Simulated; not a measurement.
**Molecular dynamics of PbBrF**

The input (input.yaml):

```yaml
crystal:
  lattice:
    - [8.53753, 0.0, 0.0]
    - [0.0, 8.53753, 0.0]
    - [0.0, 0.0, 7.81559]
  atoms:
    - { symbol: Pb, position: [0.0, 0.25, 0.8094002] }
    - { symbol: Pb, position: [0.25, 0.0, 0.1905998] }
    - { symbol: Br, position: [0.25, 0.0, 0.6527318] }
    - { symbol: Br, position: [0.0, 0.25, 0.3472682] }
    - { symbol: F, position: [0.25, 0.25, 0.0] }
    - { symbol: F, position: [0.0, 0.0, 0.0] }
    - { symbol: Pb, position: [0.0, 0.75, 0.8094002] }
    - { symbol: Pb, position: [0.25, 0.5, 0.1905998] }
    - { symbol: Br, position: [0.25, 0.5, 0.6527318] }
    - { symbol: Br, position: [0.0, 0.75, 0.3472682] }
    - { symbol: F, position: [0.25, 0.75, 0.0] }
    - { symbol: F, position: [0.0, 0.5, 0.0] }
    - { symbol: Pb, position: [0.5, 0.25, 0.8094002] }
    - { symbol: Pb, position: [0.75, 0.0, 0.1905998] }
    - { symbol: Br, position: [0.75, 0.0, 0.6527318] }
    - { symbol: Br, position: [0.5, 0.25, 0.3472682] }
    - { symbol: F, position: [0.75, 0.25, 0.0] }
    - { symbol: F, position: [0.5, 0.0, 0.0] }
    - { symbol: Pb, position: [0.5, 0.75, 0.8094002] }
    - { symbol: Pb, position: [0.75, 0.5, 0.1905998] }
    - { symbol: Br, position: [0.75, 0.5, 0.6527318] }
    - { symbol: Br, position: [0.5, 0.75, 0.3472682] }
    - { symbol: F, position: [0.75, 0.75, 0.0] }
    - { symbol: F, position: [0.5, 0.5, 0.0] }
basis:
  ecutwfc: 420.0
kpoints:
  mp_grid: { grid: [2, 2, 2] }
hamiltonian:
  xc: pbe
scf:
  occupations: { method: fermi_dirac, width: 0.05 }
  lower_state_search: "off"
md:
  timestep: 2
  n_steps: 400
  ensemble: nvt_langevin
  temperature: 1200.0
  initial_velocities: maxwell_boltzmann
  seed: 493785
  friction: 0.05
```

Run as:

```bash
$ dft run input.yaml --threads 4 --pin off --max-ram 10240MiB --backend cpu --events-out ev --progress --plain --runs-dir out
```

It starts from an unrelaxed structure (largest force component 0.09 eV/Å).

Output, in part (step lines):

```
md step     0: t =     0.00 fs  T =  1150.0 K  F+E_penalty+E_count = -124001.26703443 eV  E_kin = 3.567576 eV  (7 SCF iters)
md step     1: t =     2.00 fs  T =   977.3 K  F+E_penalty+E_count = -124001.26084604 eV  E_kin = 3.031845 eV  (7 SCF iters)
md step     2: t =     4.00 fs  T =  1046.7 K  F+E_penalty+E_count = -124001.24509748 eV  E_kin = 3.247241 eV  (7 SCF iters)
md step     3: t =     6.00 fs  T =  1180.9 K  F+E_penalty+E_count = -124001.21878971 eV  E_kin = 3.663488 eV  (7 SCF iters)
md step     4: t =     8.00 fs  T =  1090.9 K  F+E_penalty+E_count = -124001.18304112 eV  E_kin = 3.384385 eV  (7 SCF iters)
md step     5: t =    10.00 fs  T =  1089.7 K  F+E_penalty+E_count = -124001.14127213 eV  E_kin = 3.380521 eV  (5 SCF iters)
md step     6: t =    12.00 fs  T =  1005.5 K  F+E_penalty+E_count = -124001.09863693 eV  E_kin = 3.119261 eV  (5 SCF iters)
md step     7: t =    14.00 fs  T =  1103.8 K  F+E_penalty+E_count = -124001.05022918 eV  E_kin = 3.424106 eV  (6 SCF iters)
[... lines left out ...]
md step   400: t =   800.00 fs  T =  1268.9 K  F+E_penalty+E_count = -123997.64862270 eV  E_kin = 3.936471 eV  (8 SCF iters)
```

The steps, from the saved trajectory:

| time (fs) | T (K) | potential energy less start (eV) |
| --- | --- | --- |
| 0 | 1150 | 0.000 |
| 26 | 1197 | 0.595 |
| 52 | 872 | 1.173 |
| 78 | 1386 | 1.368 |
| 104 | 1398 | 1.984 |
| 130 | 1106 | 2.306 |
| 156 | 1378 | 2.329 |
| 182 | 1339 | 2.715 |
| 208 | 1196 | 3.165 |
| 234 | 1260 | 3.604 |
| 260 | 1460 | 4.070 |
| 286 | 1276 | 4.734 |
| 312 | 947 | 4.784 |
| 338 | 1453 | 4.537 |
| 364 | 1252 | 3.940 |
| 390 | 1191 | 3.688 |
| 416 | 1015 | 3.147 |
| 442 | 1281 | 2.934 |
| 468 | 972 | 3.528 |
| 494 | 1442 | 3.300 |
| 520 | 1380 | 2.980 |
| 546 | 1292 | 2.820 |
| 572 | 1138 | 3.136 |
| 598 | 1001 | 2.979 |
| 624 | 1120 | 3.125 |
| 650 | 1114 | 2.679 |
| 676 | 1397 | 2.935 |
| 702 | 1428 | 3.562 |
| 728 | 1331 | 3.910 |
| 754 | 1383 | 3.174 |
| 780 | 1056 | 3.709 |

The run went to its last step. A run of 0.8 ps of so small a system gives no equilibrium averages.

Mean squared displacements from the first frame to the last, about the centre of mass: Pb 0.25 Å², Br 0.11 Å², F 0.17 Å².

Last frame:

```xyz
24
Lattice="8.5375 0.0000 0.0000 0.0000 8.5375 0.0000 0.0000 0.0000 7.8156" Properties=species:S:1:pos:R:3
Pb 0.063 2.282 5.804
Pb 2.536 -0.382 2.295
Br 2.027 -0.135 5.490
Br -0.005 2.000 3.042
F 2.406 1.940 -0.240
F 0.106 -0.416 0.358
Pb -0.105 6.009 6.306
Pb 2.123 4.224 1.450
Br 2.259 4.291 5.178
Br 0.270 6.052 3.150
F 2.287 6.273 0.217
F 0.154 4.060 0.110
Pb 4.127 1.682 6.003
Pb 6.632 -0.202 1.058
Br 6.464 0.140 5.511
Br 4.589 2.308 2.767
F 5.878 2.341 0.290
F 4.456 -0.061 -0.200
Pb 4.075 6.455 6.521
Pb 6.466 3.933 1.638
Br 6.379 4.168 5.138
Br 4.403 6.213 2.762
F 6.444 6.064 0.053
F 4.137 4.373 0.589
```

The run took 18 min on 4 threads of AMD EPYC 9R45 (Zen 5) (shared host), peak memory 2.3 GiB.
